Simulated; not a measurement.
# WSe2: rattled cells, part 2 of 2

This session takes WSe2 and sets out to see what random moves of the atoms cost.

DFT PBEsol, scalar-relativistic, plane waves, PAW.

## 10. Point rms move = 0.175 Å

input.yaml

```yaml
crystal:
  lattice:
    - [3.2225396269, 0.0618520691, -0.0510027989]
    - [-1.5577043503, 2.8116655497, 0.0452207191]
    - [-0.2560662654, 0.1143193254, 16.1393676296]
  atoms:
    - { symbol: W, position: [-0.0071288122, -0.0338185402, 0.0106610438] }
    - { symbol: Se, position: [0.3537664265, 0.7147120065, 0.0897236079] }
    - { symbol: Se, position: [0.3200290524, 0.652439867, 0.8996153483] }
basis:
  ecutwfc: 420
kpoints:
  mp_grid: { grid: [12, 12, 2] }
hamiltonian:
  xc: pbesol
scf:
  occupations: { method: gaussian, width: 0.05 }
output:
  forces: true
  stress: true
  eigenvalues: true
  write_density: true
  write_potential: true
  elf: true
  volumetric_format: npy
```

Launch:

```console
> dft run input.yaml --threads 2 --pin off --max-ram 5120MiB --backend cpu --events-out ev --progress --plain --runs-dir out
```

What it wrote, shortened:

```text
[...]
WARN: The output density's exchange-correlation potential varies sharply where the density is thin. Do not read a vacuum level from v_tot or v_xc, or from such a field of the output density. On a cell that repeats whose density bears no net charge and no dipole along the vacuum's axis use [...]
SCF converged after 7 iterations
Free energy (F): -21104.041117 eV
[...]
E sigma→0 (E₀):  -21104.040865 eV
Entropy (-TS):   -0.000504 eV (-0.168 meV/atom)
Fermi energy:    2.986298 eV
[...]
--- Forces (eV/Å), atoms counted from 1 ---
  atom   1  W     -4.12345012     5.40892266   -11.62019327
  atom   2  Se     4.17333752    -5.01045894    11.06068913
  atom   3  Se    -0.04989492    -0.39846104     0.55948525
[...]
--- Stress (GPa, compression-positive) ---
       17.166349      -3.353798       5.571688
       -3.353798       3.848248      -6.075541
        5.571683      -6.075539      14.079837
  P = ⅓ Tr σ = 11.6981 GPa (116.981 kbar)
--- Band table (eV; the first three rows and the last of 148) ---
[...]
```

It took 45 s on 2 threads of Arm Neoverse V1, shared host; peak memory 0.7 GiB.

Density in a lattice plane of the grid's cell (edges 3.21 and 16.14 Å, at 0.320 of the third edge), which holds Se.

Values in e/Å³, 12 rows by 6 columns:
```
 0.38  0.19  0.50  4.67 20.31  2.43
 0.09  0.04  0.10  0.29  0.44  0.28
 0.00  0.00  0.00  0.00  0.00  0.00
 0.00  0.00  0.00  0.00  0.00  0.00
 0.00  0.00  0.00  0.00  0.00  0.00
 0.00  0.00  0.00  0.00  0.00  0.00
 0.00  0.00  0.00  0.00  0.00  0.00
 0.00  0.00  0.00  0.00  0.00  0.00
 0.00  0.00  0.00  0.00  0.01  0.00
 0.07  0.03  0.06  0.16  0.26  0.19
 0.71  0.27  0.42  2.47 28.51  8.68
 0.65  0.82  0.37  0.25  0.28  0.36
```
Columns run along the first of these edges and rows up along the second, over one cell in 6 and 12 even steps from the bottom left corner. Atoms in the plane (fractional): Se at (0.71, 0.09), Se at (0.65, 0.90).

ELF in the same plane.

Ten even steps from '0' (0.00) to '9' (0.90):
```
416777
627617
606999
202787
000121
000000
000000
000000
000000
000000
000000
000000
000000
000000
000120
101686
604999
726726
414778
232222
```
Columns run along the first of these edges and rows up along the second, over one cell in 6 and 20 even steps from the bottom left corner. Atoms in the plane (fractional): Se at (0.71, 0.09), Se at (0.65, 0.90).

Both are smooth fields of the valence electrons: close to the nuclei they are not physical.

The highest ELF values outside the cores: 0.90 beside Se, off the lines to its neighbours, 1.0 Å from Se; 0.79 on the Se–W line, 0.9 Å from Se.

## 11. At rms move = 0.090 Å

input.yaml

```yaml
crystal:
  lattice:
    - [3.3179375931, 0.0, 0.0]
    - [-1.6589687966, 2.8734182438, 0.0]
    - [0.0, 0.0, 16.65814242]
  atoms:
    - { symbol: W, position: [-0.0232695957, 0.0018605708, 0.003268646] }
    - { symbol: Se, position: [0.3337999788, 0.6720663991, 0.0952156879] }
    - { symbol: Se, position: [0.3561362836, 0.6594063634, 0.9015156661] }
basis:
  ecutwfc: 420
kpoints:
  mp_grid: { grid: [12, 12, 2] }
hamiltonian:
  xc: pbesol
scf:
  occupations: { method: gaussian, width: 0.05 }
output:
  forces: true
  stress: true
  eigenvalues: true
```

Launch:

```console
> dft run input.yaml --threads 2 --pin off --max-ram 5120MiB --backend cpu --events-out ev --progress --plain --runs-dir out
```

What it wrote, shortened:

```text
Warning: RAYON_NUM_THREADS=2 ignored (pool sized by the plan → 2); use --threads N
[...]
[... 4 set-up lines as earlier in the session ...]
[...]
Crystal: 3 atoms, lattice volume = 158.816 Å³
Basis set: ecut = 420 eV, 3163 PW (Γ), exchange–correlation on 48×48×240 points (8 copies of the dense FFT grid, shifted against one another)
Bands: 28, of which v1, the nominal top of the filled ones, is band 23 counted from 1 (22 counted from 0)
[... 2 set-up lines as earlier in the session ...]
k-points: 148 of 288 (time reversal used)
[...]
SCF iter   1: F=—  HF=-21106.419712 eV  |F-HF|=—  |Δ(HF+E_count)|=         —  Δρ=3.63e-3  dr2=3.62e-2  ethr=1.77e-3  ⟨swp⟩=8.8  Hψ=20512  notcnv=0
[...]
SCF iter   8: F=-21106.419813 eV  HF=-21106.419813 eV  |F-HF|=1.03e-8  |Δ(HF+E_count)|=   3.20e-7  Δρ=3.52e-6  dr2=2.85e-8  ethr=2.17e-10  ⟨swp⟩=8.0  Hψ=19199  notcnv=0
[...]
SCF converged after 8 iterations
Free energy (F): -21106.419813 eV
[...]
E sigma→0 (E₀):  -21106.419813 eV
Fermi energy:    2.201349 eV
[...]
--- Forces (eV/Å), atoms counted from 1 ---
  atom   1  W      2.27168533    -0.00751458    -2.37086849
  atom   2  Se    -0.93885104    -0.09812367     2.24274285
  atom   3  Se    -1.33282388     0.10563789     0.12815280
[...]
--- Stress (GPa, compression-positive) ---
        0.172201       0.957810       0.828412
        0.957810       0.206469      -0.332266
        0.828413      -0.332266       3.246228
  P = ⅓ Tr σ = 1.2083 GPa (12.083 kbar)
--- Band table (eV; the first three rows and the last of 148) ---
[... band rows left out ...]
[...]
```

Wall time 27 s (2 threads of Arm Neoverse V1, shared host); peak memory 0.73 GiB.

## 12. Results of the scan

Collected from the runs (energy zero: the undisturbed cell):

```tsv
rms move (Å)	ΔE (meV/atom)	largest force (eV/Å)	shortest distance (Å)	pressure (GPa)	gap on the mesh (eV)
0.000	0.0	0.13	2.54	-1.1	1.52
0.034	11.8	1.09	2.49	-0.8	1.51
0.035	13.7	1.16	2.49	-0.9	1.51
0.048	38.0	1.68	2.47	-1.6	1.47
0.090	95.4	3.28	2.40	1.2	1.39
0.116	498.4	6.24	2.21	10.4	1.53
0.175	888.3	13.46	2.09	11.7	0.08
0.187	287.8	5.49	2.25	2.0	1.33
0.494	4094.4	48.38	1.70	19.9	0.00
```

Where the gap reads zero, the mesh chosen for the insulator is on the coarse side.

## 13. Summary of results

This closing draws on all 2 parts.

```
      quantity                                      value
costliest cell  4094.4 meV/atom at an rms move of 0.494 Å
```

What this shows: The cost runs from 11.8 to 4094.4 meV/atom. Energy over the square of the rms move lies between 8.2 and 36.8 eV/Å² per atom; a harmonic solid under isotropic random moves would keep it roughly constant, while strain and close contacts change it. The gap on the mesh, 1.52 eV at the start, reads zero at rms move = 0.494. These runs have no spin-orbit coupling; with W it would split and shift bands. The cell holds empty space of several Å, a single layer or slab in vacuum, so volume, pressure and the long edge depend on that space. Where forces pass 15 eV/Å atoms stand far too close, the PAW spheres overlap strongly and those numbers are rough.
